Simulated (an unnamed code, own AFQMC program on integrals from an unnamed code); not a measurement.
# The boron atom (doublet): quantum Monte Carlo beside coupled cluster, aug-cc-pVTZ

Aim: compute the boron atom (doublet) with auxiliary-field quantum Monte Carlo on the same integrals as coupled cluster, and set the energies side by side.

The runs use the unnamed code, Gaussian basis, and an in-house AFQMC program on its integrals; all values are calculated; aug-cc-pVTZ, frozen cores.

The runs, in order: Full CI; PBE (unrestricted); r2SCAN (unrestricted); PBE0 (unrestricted); B3LYP (unrestricted); wB97M-V (unrestricted); B2PLYP (unrestricted); CCSD(T) on UHF; Full CI; Full CI (quartet); Phaseless AFQMC, CISD trial on UHF; Phaseless AFQMC, single-determinant trial on UHF; Free-projection AFQMC, CISD trial on UHF.

### 1 The atom

A free atom, in its lowest state of this spin that the program finds.

1 atom, charge 0, spin multiplicity 2.

### 2 Full CI

File in.yaml:

```yaml
crystal:
  periodic: [false, false, false]
  atoms:
    - {symbol: B, position_ang: [0.000000, 0.000000, 0.000000]}
basis:
  gaussian: {orbitals: aug-cc-pVTZ}
magnetization: {spin_polarized: false, initial_magnetization: 1}
correlation: {method: fci, electrons: outside_noble_gas}
```

Started as:

```console
$ dft run in.yaml --threads 1 --pin off --events-out ev --progress --plain --max-ram 15360MiB --backend cuda --devices 0, --max-vram 18GiB
```

The log of the run:

```text
Functional definition: HF
  name "HF"
  cite "Fock, Z. Phys. 61, 126 (1930) doi:10.1007/BF01340294"
  parent pbe
  exchange = exact_x
  correlation = 0
437 factors; integrals over basis functions are off by at most 2.4e-8 eV
mean field evaluation 1: about -666.7182 eV, gradient 4.1e0 eV
mean field evaluation 2: about -666.7182 eV, gradient 4.1e0 eV
mean field evaluation 4: about -667.4314 eV, gradient 1.3e0 eV
mean field evaluation 8: about -667.4464 eV, gradient 3.2e-3 eV
mean field evaluation 16: about -667.4606 eV, gradient 2.9e-2 eV
mean field evaluation 32: about -667.4464 eV, gradient 1.5e-6 eV
mean field -667.44638288 eV, -24.5282021595 hartree, gradient 1.6e-6 eV, S^2 0.750000; 4 other end points of the search recorded, 0 dependent functions left out
mean field evaluation 64: about -667.5495 eV, gradient 4.2e-1 eV
mean field evaluation 96: about -667.5544 eV, gradient 3.3e-3 eV
1 core orbitals not correlated: weight in the atoms' cores, before any rotation towards them, 1.000 or more for the frozen orbitals, at most 0.000 for the correlated occupied ones
reference -667.44638288 eV, -24.5282021595 hartree; 2, 1 occupied and 43, 44 virtual orbitals, 437 factors
state -669.36919663 eV, -24.5988642614 hartree
Total energy: -669.36919663 eV, -24.5988642614 hartree
```

Run time: 13 s. Hardware: 1 × NVIDIA H100 80GB HBM3 with 1 thread of AMD EPYC 7R13 (Zen 3), shared host.

From the report: 5,674 determinants, symmetry B3u.

### 3 PBE (unrestricted)

File in.yaml:

```yaml
crystal:
  periodic: [false, false, false]
  atoms:
    - {symbol: B, position_ang: [0.000000, 0.000000, 0.000000]}
basis:
  gaussian: {orbitals: aug-cc-pVTZ}
magnetization: {spin_polarized: true, initial_magnetization: 1}
hamiltonian: {xc: {name: PBE}}
output: {orbitals: {seedname: orbitals}}
```

Started as:

```console
$ dft run in.yaml --threads 1 --pin off --events-out ev --progress --plain --max-ram 5120MiB --backend cpu
```

The log of the run:

```text
Functional definition: PBE
  name "PBE"
  cite "Perdew, Burke & Ernzerhof, Phys. Rev. Lett. 77, 3865 (1996) doi:10.1103/PhysRevLett.77.3865"
  parent pbe
  parameter kappa = 0.804
  parameter beta = 0.06672455060314922
  exchange = pbe_x(kappa = kappa, mu = beta*pi^2/3)
  correlation = pbe_c(beta = beta)
235 factors; their error is unknown
mean field evaluation 1: about -669.5225 eV, gradient 4.0e0 eV
mean field evaluation 2: about -669.6384 eV, gradient 2.0e0 eV
mean field evaluation 4: about -669.6789 eV, gradient 2.0e-2 eV
mean field evaluation 8: about -669.6742 eV, gradient 4.0e-4 eV
mean field evaluation 16: about -669.6742 eV, gradient 5.5e-4 eV
mean field evaluation 32: about -669.6742 eV, gradient 1.1e-5 eV
mean field -669.67421795 eV, -24.6100735880 hartree, gradient 1.1e-5 eV, S^2 0.753280; 2 other end points of the search recorded, 0 dependent functions left out
reference -669.67427344 eV, -24.6100756275 hartree; 3, 2 occupied and 43, 44 virtual orbitals, 235 factors
Total energy: -669.67427344 eV, -24.6100756275 hartree
```

Run time: 0.48 s. Hardware: 1 thread of AMD EPYC 7R13 (Zen 3), shared host.

From the report: ⟨S²⟩ of the determinant 0.753 (pure doublet: 0.75).

### 4 r2SCAN (unrestricted)

in.yaml: that of step 3 with these lines changed.

```diff
@@ -7,3 +7,2 @@
 magnetization: {spin_polarized: true, initial_magnetization: 1}
-hamiltonian: {xc: {name: PBE}}
-output: {orbitals: {seedname: orbitals}}
+hamiltonian: {xc: {name: r2SCAN}}
```

Same command.

The log of the run:

```text
Functional definition: r2SCAN
  name "r2SCAN"
  cite "Furness, Kaplan, Ning, Perdew & Sun, J. Phys. Chem. Lett. 11, 8208 (2020) doi:10.1021/acs.jpclett.0c02405"
  cite "Furness, Kaplan, Ning, Perdew & Sun, J. Phys. Chem. Lett. 11, 9248 (2020) doi:10.1021/acs.jpclett.0c03077"
  parent r2scan
  parameter k0 = 0.174
  parameter k1 = 0.065
  parameter a1 = 4.9479
  exchange = r2scan_x(k0 = k0, k1 = k1, a1 = a1)
  correlation = r2scan_c
235 factors; their error is unknown
mean field evaluation 1: about -670.2692 eV, gradient 3.9e0 eV
mean field evaluation 2: about -670.3899 eV, gradient 1.1e0 eV
mean field evaluation 4: about -670.4011 eV, gradient 1.8e-2 eV
mean field evaluation 8: about -670.3964 eV, gradient 1.5e-3 eV
mean field evaluation 16: about -670.3963 eV, gradient 9.5e-2 eV
mean field evaluation 32: about -670.1473 eV, gradient 5.1e0 eV
mean field -670.39636417 eV, -24.6366119723 hartree, gradient 2.1e-5 eV, S^2 0.757811; 7 other end points of the search recorded, 0 dependent functions left out
reference -670.39638184 eV, -24.6366126218 hartree; 3, 2 occupied and 43, 44 virtual orbitals, 235 factors
Total energy: -670.39638184 eV, -24.6366126218 hartree
```

Wall time 1.1 s (1 thread of AMD EPYC 7R13 (Zen 3), shared host).

From the report: ⟨S²⟩ of the determinant 0.758 (pure doublet: 0.75).

### 5 PBE0 (unrestricted)

in.yaml: that of step 4 with these lines changed.

```diff
@@ -7,2 +7,3 @@
 magnetization: {spin_polarized: true, initial_magnetization: 1}
-hamiltonian: {xc: {name: r2SCAN}}
+hamiltonian: {xc: {name: PBE0}}
+output: {orbitals: {seedname: orbitals}}
```

Launched as before.

The log of the run:

```text
Functional definition: PBE0
  name "PBE0"
  cite "Adamo & Barone, J. Chem. Phys. 110, 6158 (1999) doi:10.1063/1.478522"
  cite "Perdew, Burke & Ernzerhof, Phys. Rev. Lett. 77, 3865 (1996) doi:10.1103/PhysRevLett.77.3865"
  parent pbe
  parameter a = 0.25
  parameter kappa = 0.804
  parameter beta = 0.06672455060314922
  exchange = (1 - a)*pbe_x(kappa = kappa, mu = beta*pi^2/3) + a*exact_x
  correlation = pbe_c(beta = beta)
235 factors; their error is unknown
mean field evaluation 1: about -669.8056 eV, gradient 3.2e0 eV
mean field evaluation 2: about -669.8925 eV, gradient 7.6e-1 eV
mean field evaluation 4: about -669.8984 eV, gradient 1.2e-2 eV
mean field evaluation 8: about -669.8950 eV, gradient 6.0e-4 eV
mean field -669.89495334 eV, -24.6181854642 hartree, gradient 4.3e-6 eV, S^2 0.754298; 0 other end points of the search recorded, 0 dependent functions left out
reference -669.89499014 eV, -24.6181868164 hartree; 3, 2 occupied and 43, 44 virtual orbitals, 235 factors
Total energy: -669.89499014 eV, -24.6181868164 hartree
```

It took 0.24 s on 1 thread of AMD EPYC 7R13 (Zen 3), shared host.

From the report: ⟨S²⟩ of the determinant 0.754 (pure doublet: 0.75).

### 6 B3LYP (unrestricted)

in.yaml: that of step 5 with these lines changed.

```diff
@@ -7,3 +7,2 @@
 magnetization: {spin_polarized: true, initial_magnetization: 1}
-hamiltonian: {xc: {name: PBE0}}
-output: {orbitals: {seedname: orbitals}}
+hamiltonian: {xc: {name: B3LYP}}
```

Launched as before.

The log of the run:

```text
Functional definition: B3LYP
  name "B3LYP"
  cite "Stephens, Devlin, Chabalowski & Frisch, J. Phys. Chem. 98, 11623 (1994) doi:10.1021/j100096a001"
  cite "Becke, Phys. Rev. A 38, 3098 (1988) doi:10.1103/PhysRevA.38.3098"
  cite "Lee, Yang & Parr, Phys. Rev. B 37, 785 (1988) doi:10.1103/PhysRevB.37.785"
  cite "Vosko, Wilk & Nusair, Can. J. Phys. 58, 1200 (1980) doi:10.1139/p80-159"
  parameter a0 = 0.2
  parameter ax = 0.72
  parameter ac = 0.81
  exchange = (1 - a0 - ax)*slater_x + ax*b88_x + a0*exact_x
  correlation = (1 - ac)*vwn_rpa_c + ac*lyp_c
235 factors; their error is unknown
mean field evaluation 1: about -671.0418 eV, gradient 3.4e0 eV
mean field evaluation 2: about -671.1326 eV, gradient 1.0e0 eV
mean field evaluation 4: about -671.1423 eV, gradient 1.3e-2 eV
mean field evaluation 8: about -671.1385 eV, gradient 3.6e-4 eV
mean field -671.13848409 eV, -24.6638843764 hartree, gradient 1.4e-5 eV, S^2 0.753527; 0 other end points of the search recorded, 0 dependent functions left out
reference -671.13867331 eV, -24.6638913302 hartree; 3, 2 occupied and 43, 44 virtual orbitals, 235 factors
Total energy: -671.13867331 eV, -24.6638913302 hartree
```

It took 0.27 s on 1 thread of AMD EPYC 7R13 (Zen 3), shared host.

From the report: ⟨S²⟩ of the determinant 0.754 (pure doublet: 0.75).

### 7 wB97M-V (unrestricted)

in.yaml: that of step 6 with these lines changed.

```diff
@@ -7,2 +7,3 @@
 magnetization: {spin_polarized: true, initial_magnetization: 1}
-hamiltonian: {xc: {name: B3LYP}}
+hamiltonian: {xc: {name: wB97M-V}}
+output: {orbitals: {seedname: orbitals}}
```

Launched as before.

The log of the run:

```text
Functional definition: wB97M-V
  name "wB97M-V"
  cite "Mardirossian & Head-Gordon, J. Chem. Phys. 144, 214110 (2016) doi:10.1063/1.4952647"
  cite "Becke, J. Chem. Phys. 107, 8554 (1997) doi:10.1063/1.475007"
  cite "Vydrov & Van Voorhis, J. Chem. Phys. 133, 244103 (2010) doi:10.1063/1.3521275"
  # Of w^i u^j: cxij and so on, Table III.
  parameter omega = 0.3/bohr
  parameter cx = 0.15
  parameter cx01 = 1.007
  parameter cx10 = 0.259
  parameter css00 = 0.443
  parameter css04 = -1.437
  parameter css10 = -4.535
  parameter css20 = -3.390
  parameter css43 = 4.278
  parameter cos00 = 1.000
  parameter cos10 = 1.358
  parameter cos20 = 2.924
  parameter cos21 = -8.812
  parameter cos60 = -1.390
  parameter cos61 = 9.142
  parameter b = 6.0
  parameter c = 0.01
  gx(w, u) = 1 - cx + cx01*u + cx10*w
  gss(w, u) = css00 + css04*u^4 + css10*w + css20*w^2 + css43*w^4*u^3
  gos(w, u) = cos00 + cos10*w + (cos20 + cos21*u)*w^2 + (cos60 + cos61*u)*w^6
  exchange = spin_sum(e_x_unif_sr(omega)*gx(b97_w, b97_u_x)) + cx*exact_x_sr(omega) + exact_x_lr(omega)
  correlation = spin_sum(e_c_pw_mod_same_spin*gss(b97_w, b97_u_same))
      + integral(e_c_pw_mod_opposite_spin*gos(b97_w_opposite, b97_u_opposite)) + vv10(b, c)
235 factors; their error is unknown
101 factors; integrals over basis functions are off by at most 1.6e-4 eV
mean field evaluation 1: about -670.6877 eV, gradient 2.1e0 eV
mean field evaluation 2: about -670.7508 eV, gradient 6.4e-1 eV
mean field evaluation 4: about -670.7618 eV, gradient 2.0e-1 eV
mean field evaluation 8: about -670.7589 eV, gradient 1.2e-3 eV
mean field -670.75892360 eV, -24.6499357854 hartree, gradient 7.4e-5 eV, S^2 0.750949; 0 other end points of the search recorded, 0 dependent functions left out
reference -670.75897642 eV, -24.6499377268 hartree; 3, 2 occupied and 43, 44 virtual orbitals, 235 factors
Total energy: -670.75897642 eV, -24.6499377268 hartree
```

Wall time 0.69 s (1 thread of AMD EPYC 7R13 (Zen 3), shared host).

From the report: ⟨S²⟩ of the determinant 0.751 (pure doublet: 0.75).

### 8 B2PLYP (unrestricted)

in.yaml: that of step 7 with these lines changed.

```diff
@@ -7,3 +7,3 @@
 magnetization: {spin_polarized: true, initial_magnetization: 1}
-hamiltonian: {xc: {name: wB97M-V}}
-output: {orbitals: {seedname: orbitals}}
+hamiltonian: {xc: {name: B2PLYP}}
+correlation: {electrons: outside_noble_gas}
```

The command is unchanged.

The log of the run:

```text
Functional definition: B2PLYP
  name "B2PLYP"
  cite "Grimme, J. Chem. Phys. 124, 034108 (2006) doi:10.1063/1.2148954"
  cite "Becke, Phys. Rev. A 38, 3098 (1988) doi:10.1103/PhysRevA.38.3098"
  cite "Lee, Yang & Parr, Phys. Rev. B 37, 785 (1988) doi:10.1103/PhysRevB.37.785"
  parameter a = 0.53
  parameter c = 0.27
  exchange = (1 - a)*b88_x + a*exact_x
  correlation = (1 - c)*lyp_c + c*(mp2_os + mp2_ss)
270 factors; integrals over basis functions are off by at most 1.6e-4 eV
mean field evaluation 1: about -669.7990 eV, gradient 3.2e0 eV
mean field evaluation 2: about -669.7975 eV, gradient 3.2e0 eV
mean field evaluation 4: about -669.9412 eV, gradient 1.1e-1 eV
mean field evaluation 8: about -669.9412 eV, gradient 3.9e-3 eV
mean field -669.94117342 eV, -24.6198840207 hartree, gradient 4.1e-6 eV, S^2 0.755827; 0 other end points of the search recorded, 0 dependent functions left out
1 core orbitals not correlated: weight in the atoms' cores, before any rotation towards them, 1.000 or more for the frozen orbitals, at most 0.000 for the correlated occupied ones
reference -669.94128533 eV, -24.6198881332 hartree; 2, 1 occupied and 43, 44 virtual orbitals, 270 factors
second order -1.58252187 eV of doubles, -0.00000000 eV of singles
Total energy: -670.36856623 eV, -24.6355904169 hartree
```

Wall time 0.34 s (1 thread of AMD EPYC 7R13 (Zen 3), shared host).

From the report: ⟨S²⟩ of the determinant 0.756 (pure doublet: 0.75).

### 9 CCSD(T) on UHF

File in.yaml:

```yaml
crystal:
  periodic: [false, false, false]
  atoms:
    - {symbol: B, position_ang: [0.000000, 0.000000, 0.000000]}
basis:
  gaussian: {orbitals: aug-cc-pVTZ}
magnetization: {spin_polarized: true, initial_magnetization: 1}
correlation: {method: ccsd_t, electrons: outside_noble_gas, hamiltonian_folder: ham}
```

Started as:

```console
$ dft run in.yaml --threads 1 --pin off --events-out ev --progress --plain --max-ram 15360MiB --backend cuda --devices 0, --max-vram 18GiB
```

The log of the run:

```text
Functional definition: HF
  name "HF"
  cite "Fock, Z. Phys. 61, 126 (1930) doi:10.1007/BF01340294"
  parent pbe
  exchange = exact_x
  correlation = 0
270 factors; integrals over basis functions are off by at most 1.6e-4 eV
mean field evaluation 1: about -667.0643 eV, gradient 4.5e0 eV
mean field evaluation 2: about -667.0643 eV, gradient 4.5e0 eV
mean field evaluation 4: about -667.5519 eV, gradient 4.3e-1 eV
mean field evaluation 8: about -667.5544 eV, gradient 9.8e-4 eV
mean field evaluation 16: about -667.5496 eV, gradient 4.3e-1 eV
mean field evaluation 32: about -667.5541 eV, gradient 1.6e-1 eV
mean field evaluation 64: about -667.5689 eV, gradient 5.5e-3 eV
mean field evaluation 96: about -667.5483 eV, gradient 5.3e-1 eV
mean field -667.55439463 eV, -24.5321715179 hartree, gradient 2.8e-6 eV, S^2 0.761194; 7 other end points of the search recorded, 0 dependent functions left out
1 core orbitals not correlated: weight in the atoms' cores, before any rotation towards them, 1.000 or more for the frozen orbitals, at most 0.000 for the correlated occupied ones
reference -667.55439463 eV, -24.5321715179 hartree; 2, 1 occupied and 43, 44 virtual orbitals, 270 factors
second order -1.20831767 eV of doubles, -0.00000000 eV of singles
cycle   1  -1.52372166 eV  change   -3.2e-1 eV  update   6.0e-2
cycle   2  -1.75025726 eV  change   -2.3e-1 eV  update   3.0e-2
cycle   3  -1.76400209 eV  change   -1.4e-2 eV  update   6.0e-3
cycle   4  -1.76759225 eV  change   -3.6e-3 eV  update   1.2e-3
cycle   5  -1.76630262 eV  change    1.3e-3 eV  update   2.6e-4
cycle   6  -1.76665664 eV  change   -3.5e-4 eV  update   7.9e-5
cycle   7  -1.76663837 eV  change    1.8e-5 eV  update   2.3e-5
cycle   8  -1.76660959 eV  change    2.9e-5 eV  update   6.0e-6
cycle   9  -1.76662113 eV  change   -1.2e-5 eV  update   1.7e-6
cycle  10  -1.76661957 eV  change    1.6e-6 eV  update   4.2e-7
perturbative correction -0.03692401 eV, -0.0013569323 hartree
Total energy: -669.35793821 eV, -24.5984505222 hartree
```

Wall time 3.3 s (1 × NVIDIA H100 80GB HBM3 with 1 thread of AMD EPYC 7R13 (Zen 3), shared host).

From the report: ⟨S²⟩ of the determinant 0.761 (pure doublet: 0.75); correlation -1.8035 eV; T1 0.014; largest double amplitude 0.07.

This run also writes the integrals to the folder ham.

(Continued in part 2 of 2.)
